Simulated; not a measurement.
# Na: energies, forces and stress near the listed structure, part 2 of 2

A set of self-consistent runs on Na under further strains and shifts, swapped elements, other functionals, to map its energy surface near the listed cell.

DFT PBE, scalar-relativistic, plane waves, PAW. Earlier steps stand in the parts before.

### 7 A change within a subgroup

Against the listed cell: strain xx, yy, zz, yz, xz, xy = +0.9, +1.6, +1.6, +2.0, -0.2, -0.2 %.

File input.yaml:

```yaml
crystal:
  lattice:
    - [-2.142338275, 2.19809205, 2.19809205]
    - [2.135519925, -2.11339205, 2.1065737]
    - [2.135519925, 2.1065737, -2.11339205]
  atoms:
    - { symbol: Na, position: [0.0, 0.0, 0.0] }
basis:
  ecutwfc: 420
kpoints:
  mp_grid: { grid: [12, 12, 12] }
hamiltonian:
  xc: pbe
scf:
  occupations: { method: gaussian, width: 0.1 }
output:
  forces: true
  stress: true
  eigenvalues: true
```

Run with:

```sh
$ dft run input.yaml --threads 1 --pin off --max-ram 1331MiB --backend cpu --events-out ev --progress --plain --runs-dir out
```

Output:

```text
Warning: RAYON_NUM_THREADS=1 ignored (pool sized by the plan → 1); use --threads N
[... 8 set-up lines as earlier in the session ...]
Crystal: 1 atoms, lattice volume = 39.556 Å³
Basis set: ecut = 420 eV, 761 PW (Γ), exchange–correlation on 54×50×50 points (8 copies of the dense FFT grid, shifted against one another)
Bands: 9, of which v1, the nominal top of the filled ones, is band 5 counted from 1 (4 counted from 0)
Symmetry: 4 space group operations
Space group: C2/m (ITA 12), of the structure as read, at distance tolerance 3.4e-5 Å
k-points: 476 of 1728
[... 6 set-up lines as earlier in the session ...]
SCF iter   1: F=—  HF=-1486.410798 eV  |F-HF|=—  |Δ(HF+E_count)|=         —  Δρ=4.85e-4  dr2=4.66e-5  ethr=1.77e-3  ⟨swp⟩=4.9  Hψ=27443  notcnv=0
preconditioner: auto → Kerker (q_TF=auto, 2.132 Å⁻¹)  [metal: Δε(μ)=0.005 eV  Ē_g=7.546 eV  σ=0.100 eV  W_gap=0.03  n_scr=12 (ndim 8)  ℏωp=5.9 eV  f_vac=0.000  D(μ)=0.67/eV (n_scr^D=0)]
SCF iter   2: F=—  HF=-1486.410663 eV  |F-HF|=—  |Δ(HF+E_count)|=   1.35e-4  Δρ=1.50e-4  dr2=7.03e-6  ethr=5.18e-7  ⟨swp⟩=2.1  Hψ=10314  notcnv=0
SCF iter   3: F=—  HF=-1486.410682 eV  |F-HF|=—  |Δ(HF+E_count)|=   1.90e-5  Δρ=8.24e-5  dr2=3.12e-6  ethr=7.81e-8  ⟨swp⟩=2.4  Hψ=5770  notcnv=0
SCF iter   4: F=—  HF=-1486.410689 eV  |F-HF|=—  |Δ(HF+E_count)|=   6.62e-6  Δρ=3.08e-5  dr2=4.27e-7  ethr=3.47e-8  ⟨swp⟩=2.5  Hψ=6259  notcnv=0
iter 5 did not close the SCF: its close was put off for the readings that it lacked (scf_convergence_deferred on its scf_iter line)
SCF iter   5: F=-1486.410689 eV  HF=-1486.410689 eV  |F-HF|=2.72e-8  |Δ(HF+E_count)|=   1.11e-7  Δρ=1.18e-5  dr2=2.77e-8  ethr=4.74e-9  ⟨swp⟩=2.1  Hψ=5857  notcnv=0
SCF iter   6: F=-1486.410689 eV  HF=-1486.410689 eV  |F-HF|=7.17e-10  |Δ(HF+E_count)|=   8.97e-9  Δρ=2.99e-6  dr2=2.00e-9  ethr=3.07e-10  ⟨swp⟩=3.2  Hψ=15666  notcnv=0
SCF 1 converged in 6 iterations: F = -1486.410689 eV  dr2 = 2.00e-9
SCF converged after 6 iterations
Free energy (F): -1486.410689 eV
Harris-Foulkes:  -1486.410689 eV  (|F-HF|=7.17e-10)
Internal energy: -1486.407334 eV  (E = F + TS)
E sigma→0 (E₀):  -1486.409011 eV
Entropy (-TS):   -0.003355 eV (-3.355 meV/atom)
Fermi energy:    1.438800 eV
--- Per-component energies (eV) ---
  E_band       = -243.887472
  E_kinetic    = 120.019711
  E_local      = -1461.636353  (includes V_loc(G=0)·N_el)
  E_nonlocal   = 115.063607
  E_hartree    = 535.874416
  E_xc         = -38.253652
  E_vxc        = -49.147458  (∫ρ·V_xc dr)
  E_paw        = -263.166711  (= ΣΔE_a)
  E_vpaw       = -39.937011  (= ΣTr[D̂ρ^β])
  E_aug_tail   = -0.000030  (compensation charges beyond the density's cutoff)
  E_ewald      = -494.308322
  E_smearing   = -0.003355  (= −TS)
  E_closure    = -0.000000  (closes the sum)
  Σ components = -1486.410689   (vs F -1486.410689, Δ=0.00e0)
--- Forces (eV/Å), atoms counted from 1 ---
  atom   1  Na     0.00000000     0.00000000    -0.00000000
  max |Σ_I F_I| component: 3.08e-33 eV/Å
--- Stress (GPa, compression-positive) ---
       -0.453533       0.011124       0.011124
        0.011124      -0.459025      -0.151163
        0.011124      -0.151163      -0.459025
  P = ⅓ Tr σ = -0.4572 GPa (-4.572 kbar)
--- Band table (eV; the first three rows and the last of 476) ---
  k-point 0: bands = ["-51.5773", "-23.4841", "-23.4837", "-23.4830", "-1.6696", "12.5114", "12.7325", "12.9270", "13.6582"]
  k-point 1: bands = ["-51.5772", "-23.4858", "-23.4843", "-23.4834", "-1.5521", "11.3820", "11.8933", "12.2384", "13.0340"]
  k-point 2: bands = ["-51.5769", "-23.4910", "-23.4859", "-23.4835", "-1.2012", "9.2864", "11.0215", "11.4192", "12.1619"]
  k-point 475: bands = ["-51.5746", "-23.5085", "-23.5042", "-23.5003", "5.8647", "5.9175", "6.0687", "6.1585", "6.2339"]
```

Wall time 22 s (1 thread of an x86-64 CPU, shared host); peak memory 0.45 GiB.

### 8 A further run, with the input changed

Edit input.yaml of step 7 so:

```diff
@@ -10,3 +10,3 @@
 kpoints:
-  mp_grid: { grid: [12, 12, 12] }
+  mp_grid: { grid: [1, 1, 1] }
 hamiltonian:
@@ -15,5 +15,6 @@
   occupations: { method: gaussian, width: 0.1 }
+  max_iter: 80
 output:
   forces: true
+  eigenvalues: true
   stress: true
-  eigenvalues: true
```

Run with:

```sh
$ dft run input.yaml --threads 1 --pin off --max-ram 1331MiB --backend cpu --events-out ev --progress --plain --runs-dir out
```

Output:

```text
Warning: RAYON_NUM_THREADS=1 ignored (pool sized by the plan → 1); use --threads N
[... 8 set-up lines as earlier in the session ...]
Crystal: 1 atoms, lattice volume = 39.556 Å³
Basis set: ecut = 420 eV, 761 PW (Γ), exchange–correlation on 54×50×50 points (8 copies of the dense FFT grid, shifted against one another)
Bands: 9, of which v1, the nominal top of the filled ones, is band 5 counted from 1 (4 counted from 0)
[... 2 set-up lines as earlier in the session ...]
k-points: 1
[... 6 set-up lines as earlier in the session ...]
SCF iter   1: F=—  HF=-1488.302610 eV  |F-HF|=—  |Δ(HF+E_count)|=         —  Δρ=1.03e-3  dr2=3.90e-4  ethr=1.77e-3  ⟨swp⟩=4.0  Hψ=52  notcnv=0
preconditioner: auto → none  [insulator: Δε(μ)=14.182 eV  Ē_g=14.629 eV  σ=0.100 eV  W_gap=0.50  n_scr=12 (ndim 8)  ℏωp=5.9 eV  f_vac=0.000  D(μ)=11.28/eV (n_scr^D=236)  ε∞_Penn≈1.2]
SCF iter   2: F=—  HF=-1488.302272 eV  |F-HF|=—  |Δ(HF+E_count)|=   3.37e-4  Δρ=2.66e-4  dr2=3.12e-5  ethr=4.33e-6  ⟨swp⟩=3.0  Hψ=25  notcnv=0
SCF iter   3: F=—  HF=-1488.302266 eV  |F-HF|=—  |Δ(HF+E_count)|=   6.48e-6  Δρ=9.15e-5  dr2=5.33e-6  ethr=3.47e-7  ⟨swp⟩=2.0  Hψ=12  notcnv=0
iter 4 did not close the SCF: its close was put off for the readings that it lacked (scf_convergence_deferred on its scf_iter line)
SCF iter   4: F=-1488.302260 eV  HF=-1488.302260 eV  |F-HF|=1.06e-8  |Δ(HF+E_count)|=   5.34e-6  Δρ=9.09e-6  dr2=1.07e-8  ethr=5.92e-8  ⟨swp⟩=2.0  Hψ=13  notcnv=0
iter 5 did not close the SCF: its close was put off for the readings that it lacked (scf_convergence_deferred on its scf_iter line)
SCF iter   5: F=-1488.302260 eV  HF=-1488.302260 eV  |F-HF|=5.57e-11  |Δ(HF+E_count)|=   3.92e-9  Δρ=1.00e-6  dr2=1.65e-10  ethr=1.19e-10  ⟨swp⟩=2.0  Hψ=13  notcnv=0
SCF iter   6: F=-1488.302260 eV  HF=-1488.302260 eV  |F-HF|=3.41e-12  |Δ(HF+E_count)|=  1.68e-10  Δρ=1.21e-7  dr2=2.17e-12  ethr=1.84e-12  ⟨swp⟩=1.0  Hψ=27  notcnv=0
SCF 1 converged in 6 iterations: F = -1488.302260 eV  dr2 = 2.17e-12
SCF converged after 6 iterations
Free energy (F): -1488.302260 eV
Harris-Foulkes:  -1488.302260 eV  (|F-HF|=3.41e-12)
Internal energy: -1488.245841 eV  (E = F + TS)
E sigma→0 (E₀):  -1488.274051 eV
Entropy (-TS):   -0.056419 eV (-56.419 meV/atom)
Fermi energy:    -1.660322 eV
--- Per-component energies (eV) ---
  E_band       = -245.199636
  E_kinetic    = 118.449763
  E_local      = -1462.344293  (includes V_loc(G=0)·N_el)
  E_nonlocal   = 115.031949
  E_hartree    = 536.433652
  E_xc         = -38.278573
  E_vxc        = -49.179151  (∫ρ·V_xc dr)
  E_paw        = -263.229987  (= ΣΔE_a)
  E_vpaw       = -40.025237  (= ΣTr[D̂ρ^β])
  E_aug_tail   = -0.000030  (compensation charges beyond the density's cutoff)
  E_ewald      = -494.308322
  E_smearing   = -0.056419  (= −TS)
  E_closure    = -0.000000  (closes the sum)
  Σ components = -1488.302260   (vs F -1488.302260, Δ=0.00e0)
--- Forces (eV/Å), atoms counted from 1 ---
  atom   1  Na     0.00000000     0.00000000     0.00000000
  max |Σ_I F_I| component: 0.00e0 eV/Å
--- Stress (GPa, compression-positive) ---
       -4.539155       0.019637       0.019637
        0.019637      -4.566232      -0.288899
        0.019637      -0.288899      -4.566232
  P = ⅓ Tr σ = -4.5572 GPa (-45.572 kbar)
--- Band table (eV) ---
  k-point 0: bands = ["-51.5113", "-23.4195", "-23.4195", "-23.4194", "-1.6603", "12.5238", "12.7469", "12.9392", "13.6722"]
```

Wall time 1.6 s (1 thread of an x86-64 CPU, shared host); peak memory 0.26 GiB.

### 9 A look at that input

The run converged and reported no error. Convergence says nothing about whether the input makes sense.

The suspect setting: kpoints.mp_grid.grid is [1, 1, 1]. Band dispersion is ignored when only one k-point is used.

The way back: set kpoints.mp_grid.grid to [12, 12, 12].

```
    run     ending  energy change  pressure (GPa)  gap (eV)  force (eV/Å)  cycles   time
 step 7  converged              0            -0.5      0.00          0.00       6   22 s
altered  converged  -1.89 eV/atom            -4.6      0.00          0.00       6  1.6 s
```

Changing the k-point mesh moves the energy by -1.89 eV/atom, and the pressure goes from -0.5 to -4.6 GPa. The energy is not variational in the mesh, so the sign tells nothing. Cost: 1.6 s against 22 s.

### 10 Another functional, on a distorted cell: PBEsol

Against the listed cell: strain xx, yy, zz, yz, xz, xy = -3.8, -3.8, -3.8, +0.0, +0.0, +0.0 %.

File input.yaml:

```yaml
crystal:
  lattice:
    - [-2.036463275, 2.036463275, 2.036463275]
    - [2.036463275, -2.036463275, 2.036463275]
    - [2.036463275, 2.036463275, -2.036463275]
  atoms:
    - { symbol: Na, position: [0.0, 0.0, 0.0] }
basis:
  ecutwfc: 420
kpoints:
  mp_grid: { grid: [14, 14, 14] }
hamiltonian:
  xc: pbesol
scf:
  occupations: { method: gaussian, width: 0.1 }
output:
  forces: true
  stress: true
  eigenvalues: true
  write_density: true
  write_potential: true
  elf: true
  volumetric_format: npy
```

Run with:

```sh
$ dft run input.yaml --threads 1 --pin off --max-ram 1331MiB --backend cpu --events-out ev --progress --plain --runs-dir out
```

Output:

```text
Warning: RAYON_NUM_THREADS=1 ignored (pool sized by the plan → 1); use --threads N
[... 3 set-up lines as earlier in the session ...]
Functional definition: PBEsol
  exchange = pbesol_x
  correlation = pbesol_c
Crystal: 1 atoms, lattice volume = 33.782 Å³
Basis set: ecut = 420 eV, 675 PW (Γ), exchange–correlation on 48×48×48 points (8 copies of the dense FFT grid, shifted against one another)
Bands: 9, of which v1, the nominal top of the filled ones, is band 5 counted from 1 (4 counted from 0)
[... 1 set-up line as earlier in the session ...]
Space group: Im-3m (ITA 229), of the structure as read, at distance tolerance 3.2e-5 Å
k-points: 104 of 2744
[... 2 set-up lines as earlier in the session ...]
PAW frozen core: Na, regenerated for the run's functional, and the local potential with it (the file was generated under x = pbe(κ = 0.804, μ = 0.2195149727645171), c = pbe(β = 0.06672455060314922))
[... 3 set-up lines as earlier in the session ...]
Functional: x = pbesol(κ = 0.804, μ = 0.12345679012345678), c = pbesol(β = 0.046)
SCF iter   1: F=—  HF=-1475.866151 eV  |F-HF|=—  |Δ(HF+E_count)|=         —  Δρ=1.83e-3  dr2=4.91e-4  ethr=1.77e-3  ⟨swp⟩=5.0  Hψ=5994  notcnv=0
preconditioner: auto → Kerker (q_TF=auto, 2.189 Å⁻¹)  [metal: Δε(μ)=0.084 eV  Ē_g=8.316 eV  σ=0.100 eV  W_gap=0.44  n_scr=12 (ndim 8)  ℏωp=6.4 eV  f_vac=0.000  D(μ)=0.59/eV (n_scr^D=0)]
SCF iter   2: F=—  HF=-1475.865590 eV  |F-HF|=—  |Δ(HF+E_count)|=   5.60e-4  Δρ=5.85e-4  dr2=7.22e-5  ethr=5.46e-6  ⟨swp⟩=2.4  Hψ=2220  notcnv=0
SCF iter   3: F=—  HF=-1475.865572 eV  |F-HF|=—  |Δ(HF+E_count)|=   1.84e-5  Δρ=1.40e-4  dr2=9.27e-6  ethr=8.02e-7  ⟨swp⟩=2.0  Hψ=1211  notcnv=0  defer=3
SCF iter   4: F=—  HF=-1475.865574 eV  |F-HF|=—  |Δ(HF+E_count)|=   2.11e-6  Δρ=8.11e-5  dr2=1.14e-6  ethr=1.03e-7  ⟨swp⟩=3.0  Hψ=1360  notcnv=0  defer=3
SCF iter   5: F=—  HF=-1475.865573 eV  |F-HF|=—  |Δ(HF+E_count)|=   9.65e-7  Δρ=3.05e-5  dr2=1.20e-7  ethr=1.27e-8  ⟨swp⟩=2.0  Hψ=1308  notcnv=0  defer=3
SCF iter   6: F=-1475.865573 eV  HF=-1475.865573 eV  |F-HF|=9.95e-9  |Δ(HF+E_count)|=   8.13e-8  Δρ=8.02e-6  dr2=8.38e-9  ethr=1.11e-9  ⟨swp⟩=8.5  Hψ=5119  notcnv=0
SCF 1 converged in 6 iterations: F = -1475.865573 eV  dr2 = 8.38e-9
SCF converged after 6 iterations
Free energy (F): -1475.865573 eV
Harris-Foulkes:  -1475.865573 eV  (|F-HF|=9.95e-9)
Internal energy: -1475.862620 eV  (E = F + TS)
E sigma→0 (E₀):  -1475.864097 eV
Entropy (-TS):   -0.002953 eV (-2.953 meV/atom)
Fermi energy:    2.102289 eV
--- Per-component energies (eV) ---
  E_band       = -235.969915
  E_kinetic    = 120.373745
  E_local      = -1415.419694  (includes V_loc(G=0)·N_el)
  E_nonlocal   = 115.925777
  E_hartree    = 515.517122
  E_xc         = -37.783184
  E_vxc        = -48.842820  (∫ρ·V_xc dr)
  E_paw        = -253.444150  (= ΣΔE_a)
  E_vpaw       = -39.039379  (= ΣTr[D̂ρ^β])
  E_aug_tail   = -0.000024  (compensation charges beyond the density's cutoff)
  E_ewald      = -521.086906
  E_core_change = 0.054694  (= ΣΔE_core)
  E_smearing   = -0.002953  (= −TS)
  E_closure    = 0.000000  (closes the sum)
  Σ components = -1475.865573   (vs F -1475.865573, Δ=0.00e0)
--- Forces (eV/Å), atoms counted from 1 ---
  atom   1  Na     0.00000000     0.00000000     0.00000000
  max |Σ_I F_I| component: 6.27e-32 eV/Å
--- Stress (GPa, compression-positive) ---
        0.641359       0.000000       0.000000
       -0.000000       0.641359      -0.000000
        0.000000      -0.000000       0.641359
  P = ⅓ Tr σ = 0.6414 GPa (6.414 kbar)
--- Band table (eV; the first three rows and the last of 104) ---
  k-point 0: bands = ["-50.5305", "-22.5930", "-22.5930", "-22.5930", "-1.3436", "14.4554", "14.4554", "14.4554", "15.5255"]
  k-point 1: bands = ["-50.5304", "-22.5955", "-22.5938", "-22.5930", "-1.2478", "13.2292", "13.8422", "14.1428", "14.7896"]
  k-point 2: bands = ["-50.5299", "-22.6025", "-22.5961", "-22.5930", "-0.9617", "11.2666", "12.9398", "13.5575", "13.9320"]
  k-point 103: bands = ["-50.5248", "-22.6288", "-22.6288", "-22.6288", "6.7916", "6.7916", "7.3436", "7.3436", "7.3436"]
```

It took 8.7 s on 1 thread of an x86-64 CPU, shared host; peak memory 0.31 GiB.

Axes a, b and c in the maps are those of this run's conventional cell (a, b, c = 4.073, 4.073, 4.073 Å).

Density in a lattice plane of the grid's cell (edges 4.07 and 4.07 Å, at 0.000 of the third edge), which holds Na.

Ten even steps from '0' (0.03 e/Å³) to '9' (20.70 e/Å³):
```
864100000000000000000146
431000000000000000000013
000000000000000000000000
000000000000000000000000
000000000000000000000000
000000000000000000000000
000000000000000000000000
000000000000000000000000
000000000000000000000000
000000000000000000000000
000000000000000000000000
000000000000000000000000
000000000000000000000000
000000000000000000000000
000000000000000000000000
000000000000000000000000
000000000000000000000000
431000000000000000000013
864100000000000000000146
985200000000000000000258
```
Columns run along the first of these edges and rows up along the second, over one cell in 24 and 20 even steps from the bottom left corner. Atoms in the plane (fractional): Na at (0.00, 0.00).

ELF in the same plane.

Values, 12 rows by 12 columns:
```
0.47 0.58 0.41 0.03 0.11 0.41 0.54 0.41 0.11 0.03 0.41 0.58
0.52 0.41 0.13 0.03 0.21 0.48 0.55 0.48 0.21 0.03 0.13 0.41
0.05 0.03 0.03 0.12 0.39 0.53 0.56 0.53 0.39 0.12 0.03 0.03
0.08 0.11 0.21 0.39 0.51 0.55 0.55 0.55 0.51 0.39 0.21 0.11
0.37 0.41 0.48 0.53 0.55 0.54 0.54 0.54 0.55 0.53 0.48 0.41
0.53 0.54 0.55 0.56 0.55 0.54 0.53 0.54 0.55 0.56 0.55 0.54
0.37 0.41 0.48 0.53 0.55 0.54 0.54 0.54 0.55 0.53 0.48 0.41
0.08 0.11 0.21 0.39 0.51 0.55 0.55 0.55 0.51 0.39 0.21 0.11
0.05 0.03 0.03 0.12 0.39 0.53 0.56 0.53 0.39 0.12 0.03 0.03
0.52 0.41 0.13 0.03 0.21 0.48 0.55 0.48 0.21 0.03 0.13 0.41
0.47 0.58 0.41 0.03 0.11 0.41 0.54 0.41 0.11 0.03 0.41 0.58
0.14 0.47 0.52 0.05 0.08 0.37 0.53 0.37 0.08 0.05 0.52 0.47
```
Columns run along the first of these edges and rows up along the second, over one cell in 12 and 12 even steps from the bottom left corner. Atoms in the plane (fractional): Na at (0.00, 0.00).

Both are smooth fields of the valence electrons: close to the nuclei they are not physical.

Outside the cores ELF peaks at 0.56 between the atoms, 2.3 Å from Na.

### 11 A run with other settings

Edit input.yaml of step 10 so:

```diff
@@ -8,3 +8,3 @@
 basis:
-  ecutwfc: 420
+  ecutwfc: 30
 kpoints:
@@ -15,9 +15,6 @@
   occupations: { method: gaussian, width: 0.1 }
+  max_iter: 75
 output:
   forces: true
+  eigenvalues: true
   stress: true
-  eigenvalues: true
-  write_density: true
-  write_potential: true
-  elf: true
-  volumetric_format: npy
```

Run with:

```sh
$ dft run input.yaml --threads 1 --pin off --max-ram 1331MiB --backend cpu --events-out ev --progress --plain --runs-dir out
```

Output:

```text
Warning: basis.ecutwfc = 30 eV is below the records' recommended 420 eV, and the density's cutoff is lower with it unless basis.ecutrho_ratio is high enough to keep the records' density cutoff: compare with a run at a higher cutoff
Warning: RAYON_NUM_THREADS=1 ignored (pool sized by the plan → 1); use --threads N
[... 6 set-up lines as earlier in the session ...]
Crystal: 1 atoms, lattice volume = 33.782 Å³
Basis set: ecut = 30 eV, 13 PW (Γ), exchange–correlation on 16×16×16 points (8 copies of the dense FFT grid, shifted against one another)
Bands: 9, of which v1, the nominal top of the filled ones, is band 5 counted from 1 (4 counted from 0)
[... 2 set-up lines as earlier in the session ...]
k-points: 104 of 2744
[... 7 set-up lines as earlier in the session ...]
SCF iter   1: F=—  HF=-1218.804911 eV  |F-HF|=—  |Δ(HF+E_count)|=         —  Δρ=1.09e0  dr2=3.72e2  ethr=1.77e-3  ⟨swp⟩=1.0  Hψ=1317  notcnv=0
preconditioner: auto → LDOS  [metal: Δε(μ)=0.016 eV  Ē_g=9.333 eV  σ=0.100 eV  W_gap=0.09  n_scr=12 (ndim 8)  ℏωp=16.9 eV  f_vac=0.344  D(μ)=1.31/eV (n_scr^D=12)  β→1.0]
SCF iter   2: F=—  HF=-864.163514 eV  |F-HF|=—  |Δ(HF+E_count)|=    3.55e2  Δρ=1.99e-1  dr2=2.51e1  ethr=1.77e-3  ⟨swp⟩=1.0  Hψ=1317  notcnv=0
preconditioner: auto → none  [metal: Δε(μ)=0.016 eV  Ē_g=14.395 eV  σ=0.100 eV  W_gap=0.09  n_scr=12 (ndim 8)  ℏωp=16.9 eV  f_vac=0.252  D(μ)=0.79/eV (n_scr^D=0)  β→0.5]
SCF iter   3: F=—  HF=-848.197361 eV  |F-HF|=—  |Δ(HF+E_count)|=    1.60e1  Δρ=4.89e-2  dr2=1.19e0  ethr=1.77e-3  ⟨swp⟩=1.1  Hψ=1332  notcnv=0  defer=1
SCF iter   4: F=—  HF=-848.023777 eV  |F-HF|=—  |Δ(HF+E_count)|=   1.74e-1  Δρ=2.00e-3  dr2=2.18e-3  ethr=1.77e-3  ⟨swp⟩=1.0  Hψ=1272  notcnv=0
SCF iter   5: F=—  HF=-848.022500 eV  |F-HF|=—  |Δ(HF+E_count)|=   1.28e-3  Δρ=2.99e-4  dr2=2.87e-5  ethr=2.43e-5  ⟨swp⟩=1.0  Hψ=1039  notcnv=0
SCF iter   6: F=—  HF=-848.021725 eV  |F-HF|=—  |Δ(HF+E_count)|=   7.76e-4  Δρ=7.75e-6  dr2=3.24e-8  ethr=1.11e-9  ⟨swp⟩=2.2  Hψ=2816  notcnv=0
SCF iter   7: F=-848.021725 eV  HF=-848.021725 eV  |F-HF|=2.96e-12  |Δ(HF+E_count)|=   9.68e-9  Δρ=2.78e-7  dr2=2.79e-11  ethr=3.59e-10  ⟨swp⟩=1.2  Hψ=2265  notcnv=0
SCF 1 converged in 7 iterations: F = -848.021725 eV  dr2 = 2.79e-11
SCF converged after 7 iterations
Free energy (F): -848.021725 eV
Harris-Foulkes:  -848.021725 eV  (|F-HF|=2.96e-12)
Internal energy: -848.018732 eV  (E = F + TS)
E sigma→0 (E₀):  -848.020228 eV
Entropy (-TS):   -0.002993 eV (-2.993 meV/atom)
Fermi energy:    7.993971 eV
--- Per-component energies (eV) ---
  E_band       = -158.546736
  E_kinetic    = 122.879714
  E_local      = -220.817947  (includes V_loc(G=0)·N_el)
  E_nonlocal   = 8.509589
  E_hartree    = 23.455805
  E_xc         = -73.645589
  E_vxc        = -95.990941  (∫ρ·V_xc dr)
  E_paw        = -179.253935  (= ΣΔE_a)
  E_vpaw       = -11.924647  (= ΣTr[D̂ρ^β])
  E_aug_tail   = -8.114156  (compensation charges beyond the density's cutoff)
  E_ewald      = -521.086906
  E_core_change = 0.054694  (= ΣΔE_core)
  E_smearing   = -0.002993  (= −TS)
  E_closure    = -0.000000  (closes the sum)
  Σ components = -848.021725   (vs F -848.021725, Δ=0.00e0)
--- Forces (eV/Å), atoms counted from 1 ---
  atom   1  Na    -0.00000000     0.00000000    -0.00000000
  max |Σ_I F_I| component: 1.01e-32 eV/Å
--- Stress (GPa, compression-positive) ---
    -1026.259455      -0.000000       0.000000
        0.000000   -1026.259455       0.000000
        0.000000      -0.000000   -1026.259455
  P = ⅓ Tr σ = -1026.2595 GPa (-10262.595 kbar)
--- Band table (eV; the first three rows and the last of 104) ---
  k-point 0: bands = ["-77.4343", "-2.5521", "-2.5521", "-2.5521", "3.4094", "15.1614", "15.1614", "15.1614", "19.6792"]
  k-point 1: bands = ["-77.4387", "-2.6004", "-2.5518", "-2.5077", "3.5234", "14.9889", "15.0412", "15.3276", "18.9008"]
  k-point 2: bands = ["-77.4518", "-2.7395", "-2.5464", "-2.3743", "3.8588", "14.5757", "14.6091", "15.8220", "18.2961"]
  k-point 103: bands = ["-78.8718", "-4.5219", "-4.5219", "-4.5219", "11.3861", "11.3861", "17.2601", "20.4899", "20.4899"]
```

Run time: 1.8 s. Hardware: 1 thread of an x86-64 CPU, shared host; peak memory 0.25 GiB.

### 12 Can this result be trusted?

The program finished normally, with warnings (cutoff below recommended). It gives a pressure of -1026 GPa, far from the sound run.

In the input, basis.ecutwfc is 30. The cutoff lies far under what these potentials need. The potentials' recommended cutoff is 420 eV.

To undo it: set basis.ecutwfc to 420.

```
    run     ending    energy change  pressure (GPa)  gap (eV)  force (eV/Å)  cycles   time
step 10  converged                0             0.6      0.00          0.00       6  8.7 s
altered  converged  +627.84 eV/atom         -1026.3      0.00          0.00       7  1.8 s
```

Changing the cutoff moves the energy by +627.84 eV/atom, and the pressure goes from 0.6 to -1026.3 GPa. The lower cutoff gives the higher energy: the smaller basis describes the state less well. The log warns that the cutoff is under what these potentials recommend, so the shift is basis error.

### 13 Results

This closing draws on all 2 parts.

| step | case | energy (meV/atom) | pressure (GPa) | largest force (eV/Å) | gap on the mesh (eV) |
| --- | --- | --- | --- | --- | --- |
| 3 | one element swapped, cell strained: Na → Rb | n/a | 1.3 | 0.00 | 0.00 |
| 4 | a change within a subgroup | +0.0 | 0.0 | 0.00 | 0.00 |
| 7 | a change within a subgroup | +5.8 | -0.5 | 0.00 | 0.00 |
| 10 | another functional, on a distorted cell: PBEsol | n/a | 0.6 | 0.00 | 0.00 |

Energies are counted from step 4, with the smearing taken to zero. Other atoms or functionals have another zero of energy (n/a). A gap of 0.00 means none on the mesh at this level.

In words: The distorted cells of the listed formula and level show no gap on the mesh.
